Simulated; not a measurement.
# WH+ (singlet): from Hartree-Fock to the top rungs at distance W1–H2 = 3.087 Å, def2-SVP

Aim: climb from Hartree-Fock through coupled cluster and multireference methods for WH+ (singlet) at one geometry and basis, and see what each rung misses.

The runs use an electronic-structure code, Gaussian basis; def2-SVP, core rule «outside noble gas», up to 4 orbitals frozen.

The runs, in order: UHF; CCSD(T) on RHF; CCSD(T) on UHF; CISD; CCSDT(Q) on RHF; CCSDT(Q) on UHF; CASSCF and MRCISD+Q, 2 electrons in 2 orbitals; CASSCF and NEVPT2, 2 electrons in 2 orbitals; CASSCF and MRCISD+Q, 6 electrons in 7 orbitals; CASSCF and NEVPT2, 6 electrons in 7 orbitals.

32 further runs of the same task are left out: 8 for a known fault of the program, 21 that didn't finish, 3 set aside as unsound or not needed.

## 1. What is computed

The geometry derives from a PBE0/def2-TZVP stationary point (not a proven minimum). One bond is set to the value named and the two fragments are kept rigid. No spin-orbit coupling is included. Elements past krypton take def2 core potentials.

2 atoms, charge 1, spin multiplicity 1.

Atoms are counted from 1 here; the program's logs count them from 0.

No contacts short enough for the rule that draws bonds.

In the tables R marks a restricted determinant and U an unrestricted one; 'pair' is the active space of 2 electrons in 2 orbitals; 'valence' is the active space of 6 electrons in 7 orbitals; energies count from the table's Hartree-Fock row.

## 2. UHF

File in.yaml:

```yaml
crystal:
  periodic: [false, false, false]
  atoms:
    - {symbol: W, position_ang: [0.000000, 0.000000, 0.000000]}
    - {symbol: H, position_ang: [0.000000, 0.000000, 3.087000]}
basis:
  gaussian: {orbitals: def2-SVP}
total_charge: 1
magnetization: {spin_polarized: true, initial_magnetization: 0}
hamiltonian: {xc: hf}
output: {orbitals: {seedname: orbitals}}
```

Run with:

```console
dft run in.yaml --threads 1 --pin off --events-out ev --progress --plain --max-ram 2393MiB
```

What it wrote, shortened:

```text
Functional definition: HF
  name "HF"
  cite "Fock, Z. Phys. 61, 126 (1930) doi:10.1007/BF01340294"
  parent pbe
[...]
368 factors; integrals over basis functions are off by at most 3.0e-4 eV
[...]
mean field -1809.79386846 eV, -66.5086979436 hartree, gradient 7.1e-6 eV, S^2 2.916752; 28 other end points of the search recorded, 0 dependent functions left out
reference -1809.79386846 eV, -66.5086979436 hartree; 7, 7 occupied and 30, 30 virtual orbitals, 368 factors
Total energy: -1809.79386846 eV, -66.5086979436 hartree
```

Run time: 5.5 s. Hardware: 1 thread of Arm Neoverse V1, shared host.

From the report: ⟨S²⟩ of the determinant 2.917 (pure singlet: 0.00). The determinant is far from a pure spin state, so its energy mixes those of several spin states (harmless only where they are near-degenerate, as at dissociation).

The unrestricted solution breaks the spin symmetry, so the restricted determinant is unstable here.

## 3. CCSD(T) on RHF

in.yaml: that of step 2 with these lines changed.

```diff
@@ -8,4 +8,3 @@
 total_charge: 1
-magnetization: {spin_polarized: true, initial_magnetization: 0}
-hamiltonian: {xc: hf}
-output: {orbitals: {seedname: orbitals}}
+magnetization: {spin_polarized: false}
+correlation: {method: ccsd_t, electrons: outside_noble_gas}
```

The command is unchanged.

What it wrote, shortened:

```text
Functional definition: HF
  name "HF"
  cite "Fock, Z. Phys. 61, 126 (1930) doi:10.1007/BF01340294"
  parent pbe
[...]
368 factors; integrals over basis functions are off by at most 3.0e-4 eV
[...]
mean field -1806.17938298 eV, -66.3758680522 hartree, gradient 7.2e-10 eV, S^2 0.000000; 20 other end points of the search recorded, 0 dependent functions left out; unrestricted orbitals would lower it
[...]
determinant -1806.17938298 eV, -66.3758680522 hartree, with singles and doubles -1809.86386167 eV, -66.5112701465 hartree
[...]
second order -2.47330074 eV of doubles, -0.00000000 eV of singles
cycle   1  -2.85587040 eV  change   -5.8e-1 eV  update   1.4e-1
[...]
cycle  29  -3.79493608 eV  change   -1.6e-6 eV  update   5.5e-6
perturbative correction -0.32612469 eV, -0.0119848614 hartree
WARN: in the space of 8 natural orbitals, full CI finds another state of this spin 0.087 eV below this run's state, or below the method's energy where it doesn't find this run's state
WARN: the results are in doubt because among natural orbitals full CI differs from the method by -0.369 eV
Total energy: -1810.26867097 eV, -66.5261466140 hartree
In doubt: among natural orbitals full CI differs from the method by -0.369 eV
```

It took 9.5 s on 1 thread of Arm Neoverse V1, shared host.

From the report: correlation -4.1211 eV; T1 0.077; largest double amplitude 0.41. The program marks this result as in doubt; its last lines say why.

## 4. CCSD(T) on UHF

in.yaml: that of step 3 with these lines changed.

```diff
@@ -8,3 +8,3 @@
 total_charge: 1
-magnetization: {spin_polarized: false}
+magnetization: {spin_polarized: true, initial_magnetization: 0}
 correlation: {method: ccsd_t, electrons: outside_noble_gas}
```

The command is unchanged.

What it wrote, shortened:

```text
Functional definition: HF
  name "HF"
  cite "Fock, Z. Phys. 61, 126 (1930) doi:10.1007/BF01340294"
  parent pbe
[...]
368 factors; integrals over basis functions are off by at most 3.0e-4 eV
[...]
mean field -1809.79386846 eV, -66.5086979436 hartree, gradient 1.0e-9 eV, S^2 2.916753; 67 other end points of the search recorded, 0 dependent functions left out
determinant -1809.79386846 eV, -66.5086979436 hartree, with singles and doubles -1811.89615098 eV, -66.5859554010 hartree
[...]
reference -1809.79386846 eV, -66.5086979436 hartree; 3, 3 occupied and 30, 30 virtual orbitals, 368 factors
second order -1.20408888 eV of doubles, -0.00000000 eV of singles
cycle   1  -1.43669467 eV  change   -2.3e-1 eV  update   5.5e-2
[...]
cycle  88  -3.12222836 eV  change    7.9e-7 eV  update   7.1e-6
perturbative correction -1.76293614 eV, -0.0647867082 hartree
WARN: the results are in doubt because among natural orbitals the method converges to other amplitudes
Total energy: -1814.67903296 eV, -66.6882244277 hartree
In doubt: among natural orbitals the method converges to other amplitudes
```

It took 56 s on 1 thread of Arm Neoverse V1, shared host.

From the report: ⟨S²⟩ of the determinant 2.917 (pure singlet: 0.00); correlation -4.8852 eV; T1 0.081; largest double amplitude 0.75. The determinant is far from a pure spin state, so its energy mixes those of several spin states (harmless only where they are near-degenerate, as at dissociation). The program marks this result as in doubt; its last lines say why.

## 5. CISD

in.yaml: that of step 4 with these lines changed.

```diff
@@ -8,3 +8,2 @@
 total_charge: 1
-magnetization: {spin_polarized: true, initial_magnetization: 0}
-correlation: {method: ccsd_t, electrons: outside_noble_gas}
+correlation: {active_space: {ras: {orbitals: [3, 0, 30], electrons: 6, max_holes: 2, max_particles: 2}, fixed_orbitals: true}}
```

Launched as before.

What it wrote, shortened:

```text
Functional definition: HF
  name "HF"
  cite "Fock, Z. Phys. 61, 126 (1930) doi:10.1007/BF01340294"
  parent pbe
[...]
368 factors; integrals over basis functions are off by at most 3.0e-4 eV
[...]
mean field -1806.17938298 eV, -66.3758680522 hartree, gradient 7.2e-10 eV, S^2 0.000000; 16 other end points of the search recorded, 0 dependent functions left out
reference -1806.17938298 eV, -66.3758680522 hartree; 7, 7 occupied and 30, 30 virtual orbitals, 368 factors
state -1809.52195419 eV, -66.4987052786 hartree
Total energy: -1809.52195419 eV, -66.4987052786 hartree
```

It took 1.4 s on 1 thread of Arm Neoverse V1, shared host.

From the report: 5,473 determinants.

## 6. CCSDT(Q) on RHF

in.yaml: that of step 5 with these lines changed.

```diff
@@ -8,2 +8,3 @@
 total_charge: 1
-correlation: {active_space: {ras: {orbitals: [3, 0, 30], electrons: 6, max_holes: 2, max_particles: 2}, fixed_orbitals: true}}
+magnetization: {spin_polarized: false}
+correlation: {method: ccsdt_q, electrons: outside_noble_gas}
```

Launched as before.

What it wrote, shortened:

```text
Functional definition: HF
  name "HF"
  cite "Fock, Z. Phys. 61, 126 (1930) doi:10.1007/BF01340294"
  parent pbe
[...]
642 factors; integrals over basis functions are off by at most 1.7e-7 eV
[...]
mean field -1806.17938921 eV, -66.3758682809 hartree, gradient 2.3e-9 eV, S^2 0.000000; 20 other end points of the search recorded, 0 dependent functions left out; unrestricted orbitals would lower it
[...]
reference -1806.14761663 eV, -66.3747006602 hartree; 3, 3 occupied and 30, 30 virtual orbitals, 642 factors
second order -2.47334351 eV of doubles, -0.00000000 eV of singles
cycle   1  -2.85588964 eV  change   -5.8e-1 eV  update   1.4e-1
[...]
cycle  15  -4.43595097 eV  change    9.4e-8 eV  update   7.5e-8
perturbative correction -0.17922154 eV, -0.0065862701 hartree
WARN: these amplitudes may be one of several solutions (largest doubles amplitude 0.43, level shift 1.28 eV)
Total energy: -1810.76278914 eV, -66.5443051218 hartree
```

Run time: 15 s. Hardware: 1 thread of Arm Neoverse V1, shared host.

From the report: correlation -4.6152 eV; T1 0.154; largest double amplitude 0.43. The report flags that the cluster equations may have other roots.

## 7. CCSDT(Q) on UHF

in.yaml: that of step 6 with these lines changed.

```diff
@@ -8,3 +8,3 @@
 total_charge: 1
-magnetization: {spin_polarized: false}
+magnetization: {spin_polarized: true, initial_magnetization: 0}
 correlation: {method: ccsdt_q, electrons: outside_noble_gas}
```

Launched as before.

What it wrote:

```text
Functional definition: HF
  name "HF"
  cite "Fock, Z. Phys. 61, 126 (1930) doi:10.1007/BF01340294"
  parent pbe
  exchange = exact_x
  correlation = 0
642 factors; integrals over basis functions are off by at most 1.7e-7 eV
mean field evaluation 1: about -1802.8826 eV, gradient 8.8e0 eV
mean field evaluation 2: about -1802.8828 eV, gradient 8.8e0 eV
mean field evaluation 4: about -1804.3432 eV, gradient 2.8e0 eV
mean field evaluation 8: about -1805.7036 eV, gradient 1.3e0 eV
mean field evaluation 16: about -1806.1768 eV, gradient 5.8e-2 eV
mean field evaluation 32: about -1806.5655 eV, gradient 2.5e0 eV
mean field evaluation 64: about -1809.7936 eV, gradient 5.3e-3 eV
mean field evaluation 96: about -1808.3667 eV, gradient 5.3e0 eV
mean field evaluation 128: about -1809.7384 eV, gradient 1.7e-4 eV
mean field evaluation 160: about -1809.7939 eV, gradient 2.7e-2 eV
mean field evaluation 192: about -1809.7657 eV, gradient 1.4e-6 eV
mean field evaluation 224: about -1809.7861 eV, gradient 7.2e-2 eV
mean field evaluation 256: about -1809.7834 eV, gradient 4.0e-2 eV
mean field evaluation 288: about -1807.9912 eV, gradient 6.6e0 eV
mean field evaluation 320: about -1807.4415 eV, gradient 6.3e-4 eV
mean field evaluation 352: about -1809.7917 eV, gradient 5.1e-2 eV
mean field evaluation 384: about -1808.6997 eV, gradient 5.1e-3 eV
mean field evaluation 416: about -1809.7917 eV, gradient 2.4e-2 eV
mean field evaluation 448: about -1808.3873 eV, gradient 1.7e0 eV
mean field evaluation 480: about -1809.7927 eV, gradient 1.2e-2 eV
mean field evaluation 512: about -1809.0789 eV, gradient 5.7e-1 eV
mean field evaluation 544: about -1809.5771 eV, gradient 1.2e0 eV
mean field evaluation 576: about -1809.7818 eV, gradient 7.6e-2 eV
mean field evaluation 608: about -1809.7932 eV, gradient 1.9e-1 eV
mean field evaluation 640: about -1809.7380 eV, gradient 5.6e-2 eV
mean field evaluation 672: about -1805.8848 eV, gradient 1.1e0 eV
mean field evaluation 704: about -1809.7686 eV, gradient 2.4e-2 eV
mean field evaluation 736: about -1809.7934 eV, gradient 1.9e-2 eV
mean field evaluation 768: about -1809.2775 eV, gradient 4.6e-3 eV
mean field evaluation 800: about -1809.7381 eV, gradient 7.0e-3 eV
mean field evaluation 832: about -1809.7330 eV, gradient 1.2e0 eV
mean field evaluation 864: about -1809.2712 eV, gradient 6.6e-2 eV
mean field evaluation 896: about -1809.7357 eV, gradient 4.2e-1 eV
mean field evaluation 928: about -1809.7932 eV, gradient 3.8e-2 eV
mean field evaluation 960: about -1809.5829 eV, gradient 3.8e-1 eV
mean field evaluation 992: about -1809.7925 eV, gradient 1.5e-1 eV
mean field evaluation 1024: about -1809.7384 eV, gradient 8.4e-3 eV
mean field evaluation 1056: about -1809.7823 eV, gradient 6.6e-3 eV
mean field evaluation 1088: about -1809.7939 eV, gradient 4.4e-3 eV
mean field evaluation 1120: about -1809.7913 eV, gradient 1.6e-2 eV
mean field evaluation 1152: about -1809.7366 eV, gradient 1.8e-1 eV
mean field evaluation 1184: about -1809.7680 eV, gradient 1.3e-1 eV
mean field evaluation 1216: about -1809.7935 eV, gradient 7.5e-3 eV
mean field evaluation 1248: about -1809.7891 eV, gradient 1.3e-1 eV
mean field evaluation 1280: about -1809.7436 eV, gradient 1.2e0 eV
mean field evaluation 1312: about -1809.4491 eV, gradient 4.4e-2 eV
mean field evaluation 1344: about -1809.7384 eV, gradient 4.3e-3 eV
mean field evaluation 1376: about -1809.5970 eV, gradient 1.3e0 eV
mean field evaluation 1408: about -1809.7384 eV, gradient 2.3e-3 eV
mean field evaluation 1440: about -1809.7924 eV, gradient 2.7e-2 eV
mean field evaluation 1472: about -1809.7938 eV, gradient 6.6e-2 eV
mean field evaluation 1504: about -1809.4651 eV, gradient 7.1e-1 eV
mean field evaluation 1536: about -1809.7868 eV, gradient 3.9e-1 eV
mean field evaluation 1568: about -1809.7918 eV, gradient 1.8e-1 eV
mean field evaluation 1600: about -1809.7938 eV, gradient 3.3e-2 eV
mean field evaluation 1632: about -1809.2344 eV, gradient 3.2e0 eV
mean field evaluation 1664: about -1809.3757 eV, gradient 1.4e-1 eV
mean field evaluation 1696: about -1809.7763 eV, gradient 8.1e-2 eV
mean field evaluation 1728: about -1809.7933 eV, gradient 5.4e-2 eV
mean field evaluation 1760: about -1809.7908 eV, gradient 1.3e-1 eV
mean field evaluation 1792: about -1809.7816 eV, gradient 9.2e-1 eV
mean field evaluation 1824: about -1809.7628 eV, gradient 3.7e-1 eV
mean field evaluation 1856: about -1809.7857 eV, gradient 6.7e-1 eV
mean field evaluation 1888: about -1809.6298 eV, gradient 1.2e-1 eV
mean field evaluation 1920: about -1809.6369 eV, gradient 6.2e-2 eV
mean field evaluation 1952: about -1809.6210 eV, gradient 1.9e-1 eV
mean field evaluation 1984: about -1809.7109 eV, gradient 2.2e-1 eV
mean field evaluation 2016: about -1809.5828 eV, gradient 1.8e0 eV
mean field evaluation 2048: about -1809.5650 eV, gradient 1.6e0 eV
mean field evaluation 2080: about -1809.6283 eV, gradient 1.5e-1 eV
mean field evaluation 2112: about -1809.7281 eV, gradient 1.9e-1 eV
mean field evaluation 2144: about -1809.6648 eV, gradient 2.1e-1 eV
mean field evaluation 2176: about -1809.5692 eV, gradient 1.1e0 eV
mean field evaluation 2208: about -1809.6130 eV, gradient 1.6e-1 eV
mean field evaluation 2240: about -1809.6525 eV, gradient 2.2e-1 eV
mean field evaluation 2272: about -1809.6163 eV, gradient 2.5e-1 eV
mean field evaluation 2304: about -1809.5782 eV, gradient 1.1e0 eV
mean field evaluation 2336: about -1809.5457 eV, gradient 1.4e-1 eV
mean field evaluation 2368: about -1809.4955 eV, gradient 3.5e-1 eV
mean field evaluation 2400: about -1809.5291 eV, gradient 1.8e0 eV
mean field evaluation 2432: about -1809.5503 eV, gradient 1.3e-1 eV
mean field evaluation 2464: about -1809.4770 eV, gradient 4.4e-1 eV
mean field evaluation 2496: about -1809.5626 eV, gradient 8.3e-2 eV
mean field evaluation 2528: about -1809.0643 eV, gradient 8.2e-1 eV
mean field evaluation 2560: about -1809.5169 eV, gradient 5.4e-1 eV
mean field evaluation 2592: about -1809.5852 eV, gradient 1.1e-1 eV
mean field evaluation 2624: about -1809.5896 eV, gradient 3.1e-2 eV
mean field evaluation 2656: about -1809.4043 eV, gradient 7.9e-2 eV
mean field evaluation 2688: about -1809.3661 eV, gradient 2.3e-1 eV
mean field evaluation 2720: about -1809.1691 eV, gradient 1.5e0 eV
mean field evaluation 2752: about -1809.5705 eV, gradient 2.8e-2 eV
mean field evaluation 2784: about -1809.5897 eV, gradient 3.8e-6 eV
mean field -1809.79387879 eV, -66.5086983232 hartree, gradient 4.9e-10 eV, S^2 2.916753; 67 other end points of the search recorded, 0 dependent functions left out
determinant -1809.79387879 eV, -66.5086983232 hartree, with singles and doubles -1811.90463387 eV, -66.5862671417 hartree
determinant -1809.78233501 eV, -66.5082740969 hartree, with singles and doubles -1811.78512152 eV, -66.5818751438 hartree
determinant -1809.77652884 eV, -66.5080607244 hartree, with singles and doubles -1811.81429358 eV, -66.5829471973 hartree
determinant -1809.77358727 eV, -66.5079526237 hartree, with singles and doubles -1811.82090302 eV, -66.5831900898 hartree
determinant -1809.76847316 eV, -66.5077646837 hartree, with singles and doubles -1811.79757599 eV, -66.5823328370 hartree
determinant -1809.76569507 eV, -66.5076625906 hartree, with singles and doubles -1811.80126433 eV, -66.5824683810 hartree
determinant -1809.73844580 eV, -66.5066611985 hartree, with singles and doubles -1811.75327740 eV, -66.5807048940 hartree
determinant -1809.73841767 eV, -66.5066601646 hartree, with singles and doubles -1811.75326141 eV, -66.5807043062 hartree
determinant -1809.73775250 eV, -66.5066357199 hartree, with singles and doubles -1811.75283320 eV, -66.5806885699 hartree
determinant -1809.72022177 eV, -66.5059914778 hartree, with singles and doubles -1811.74408636 eV, -66.5803671293 hartree
determinant -1809.63221502 eV, -66.5027572892 hartree, with singles and doubles -1811.62013687 eV, -66.5758120696 hartree
determinant -1809.58968452 eV, -66.5011943220 hartree, with singles and doubles -1811.65816807 eV, -66.5772096906 hartree
determinant -1809.57330077 eV, -66.5005922304 hartree, with singles and doubles -1811.64946506 eV, -66.5768898610 hartree
determinant -1809.56280558 eV, -66.5002065395 hartree, with singles and doubles -1811.50914936 eV, -66.5717333540 hartree
determinant -1809.40437229 eV, -66.4943842232 hartree, with singles and doubles -1811.60416159 eV, -66.5752249890 hartree
determinant -1809.27748488 eV, -66.4897211971 hartree, with singles and doubles -1811.29882651 eV, -66.5640041317 hartree
determinant -1809.27583779 eV, -66.4896606677 hartree, with singles and doubles -1811.27179736 eV, -66.5630108288 hartree
determinant -1809.27126910 eV, -66.4894927712 hartree, with singles and doubles -1811.52553690 eV, -66.5723355849 hartree
determinant -1809.26491226 eV, -66.4892591617 hartree, with singles and doubles -1811.50679764 eV, -66.5716469299 hartree
determinant -1809.13519219 eV, -66.4844920372 hartree, with singles and doubles -1811.08869150 eV, -66.5562818127 hartree
determinant -1808.93185874 eV, -66.4770196706 hartree, with singles and doubles -1810.93808978 eV, -66.5507473015 hartree
determinant -1807.44146494 eV, -66.4222487088 hartree, with singles and doubles -1809.86099632 eV, -66.5111648469 hartree
determinant -1806.17412461 eV, -66.3756748105 hartree, with singles and doubles -1809.87482455 eV, -66.5116730251 hartree
determinant -1805.54725070 eV, -66.3526376193 hartree, with singles and doubles -1809.80585582 eV, -66.5091384709 hartree
determinant -1809.79387879 eV, -66.5086983232 hartree, with singles and doubles -1811.80341311 eV, -66.5825473475 hartree
determinant -1809.79387879 eV, -66.5086983232 hartree, with singles and doubles -1812.91607461 eV, -66.6234369031 hartree
determinant -1809.78233501 eV, -66.5082740969 hartree, with singles and doubles -1812.93669682 eV, -66.6241947553 hartree
determinant -1809.77652884 eV, -66.5080607244 hartree, with singles and doubles -1812.90978483 eV, -66.6232057581 hartree
determinant -1809.77358727 eV, -66.5079526237 hartree, with singles and doubles -1812.90021604 eV, -66.6228541116 hartree
determinant -1809.76847316 eV, -66.5077646837 hartree, with singles and doubles -1812.91388635 eV, -66.6233564862 hartree
determinant -1809.76569507 eV, -66.5076625906 hartree, with singles and doubles -1812.90128686 eV, -66.6228934634 hartree
determinant -1809.73844580 eV, -66.5066611985 hartree, with singles and doubles -1812.93652825 eV, -66.6241885607 hartree
determinant -1809.73841767 eV, -66.5066601646 hartree, with singles and doubles -1812.93606261 eV, -66.6241714487 hartree
determinant -1809.73775250 eV, -66.5066357199 hartree, with singles and doubles -1812.92719783 eV, -66.6238456741 hartree
determinant -1809.72022177 eV, -66.5059914778 hartree, with singles and doubles -1812.96433789 eV, -66.6252105462 hartree
determinant -1809.63221502 eV, -66.5027572892 hartree, with singles and doubles -1813.07178337 eV, -66.6291590948 hartree
determinant -1809.58968452 eV, -66.5011943220 hartree, with singles and doubles -1813.06106213 eV, -66.6287650964 hartree
determinant -1809.57330077 eV, -66.5005922304 hartree, with singles and doubles -1813.07238055 eV, -66.6291810405 hartree
determinant -1809.56280558 eV, -66.5002065395 hartree, with singles and doubles -1813.08816969 eV, -66.6297612807 hartree
determinant -1809.40437229 eV, -66.4943842232 hartree, with singles and doubles -1813.21933969 eV, -66.6345816893 hartree
determinant -1809.27748488 eV, -66.4897211971 hartree, with no singles and doubles
determinant -1809.27583779 eV, -66.4896606677 hartree, with no singles and doubles
determinant -1809.27126910 eV, -66.4894927712 hartree, with singles and doubles -1813.25195203 eV, -66.6357801709 hartree
determinant -1809.26491226 eV, -66.4892591617 hartree, with singles and doubles -1813.32232774 eV, -66.6383664305 hartree
determinant -1809.13519219 eV, -66.4844920372 hartree, with no singles and doubles
determinant -1808.93185874 eV, -66.4770196706 hartree, with no singles and doubles
determinant -1807.44146494 eV, -66.4222487088 hartree, with singles and doubles -1809.95549411 eV, -66.5146375768 hartree
determinant -1806.17412461 eV, -66.3756748105 hartree, with singles and doubles -1809.88850480 eV, -66.5121757647 hartree
determinant -1805.54725070 eV, -66.3526376193 hartree, with singles and doubles -1811.63326078 eV, -66.5762943646 hartree
4 core orbitals not correlated: weight in the atoms' cores, before any rotation towards them, 0.999 or more for the frozen orbitals, at most 0.000 for the correlated occupied ones
[... 1 line left out ...]
second order -1.20408361 eV of doubles, -0.00000000 eV of singles
[... 329 lines left out ...]
the amplitudes didn't converge, or were refused; trying again from the screening CCSD amplitudes
[... 373 lines left out ...]
Error: not converged in 300 cycles: update norm 7.365e-3, energy change 8.366e-4 eV, smallest ratio of the change in the update to the step in singles and doubles: 1.5e-2
```

It took 3.5 min on 1 thread of Arm Neoverse V1, shared host.

The run did not converge; it gives no energy for the table.

[end of part 1 of 2]
